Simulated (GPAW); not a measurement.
Crystal: HfB.

```xyz
2
Lattice="0.0000 2.3100 2.3100 2.3100 0.0000 2.3100 2.3100 2.3100 0.0000" Properties=species:S:1:pos:R:3 pbc="T T T"
Hf    2.3100    2.3100    2.3100
B     0.0000    0.0000    0.0000
```

```yaml
Program: GPAW 26.7.0
Task: relaxation of cell and atoms
Functional: BLYP
Dispersion: D3(BJ)
Potentials_or_basis: PAW data sets generated in the run's folder for this functional
Cutoff: 800 eV
Basis: pw
k_mesh: 10 × 10 × 10
Occupations: fermi-dirac, width 0.05 eV
Spin: no spin polarisation
```

At the start: pressure 24.8 GPa; volume 12.33 Å³/atom.

Question: How do energy, volume and symmetry change on relaxing?

Answer: Over 4 steps the energy falls by 104.5 meV/atom and the volume is 13.79 Å³/atom (+11.9 %); space group Fm-3m (No. 225, to 0.05 Å).

The path:
```
step  energy change (eV)  largest force (eV/Å)  pressure (GPa)  volume (Å³)
   1              0.0000                0.0000           24.78        24.65
   2             -0.1256                0.0000           14.58        25.68
   3             -0.2081                0.0000            1.26        27.40
   4             -0.2090                0.0000            0.08        27.58
```

Final structure:
```cif
data_structure
_symmetry_space_group_name_H-M 'P 1'
_symmetry_Int_Tables_number 1
_cell_length_a 3.3913
_cell_length_b 3.3913
_cell_length_c 3.3913
_cell_angle_alpha 60.000
_cell_angle_beta 60.000
_cell_angle_gamma 60.000
_cell_volume 27.58
loop_
_atom_site_label
_atom_site_type_symbol
_atom_site_fract_x
_atom_site_fract_y
_atom_site_fract_z
_atom_site_occupancy
Hf1 Hf 0.50000 0.50000 0.50000 1
B1 B 0.00000 0.00000 0.00000 1
```

Caveat: the real-space grid changes only in steps as the cell moves; pairwise dispersion overbinds metals, which lowers pressure and volume.

Time and hardware: the BLYP+D3(BJ) cell relaxation behind this (2 atoms in its input) took 72 s of wall time on one thread of Arm Neoverse V2. The host was shared with other jobs, which can slow a run.
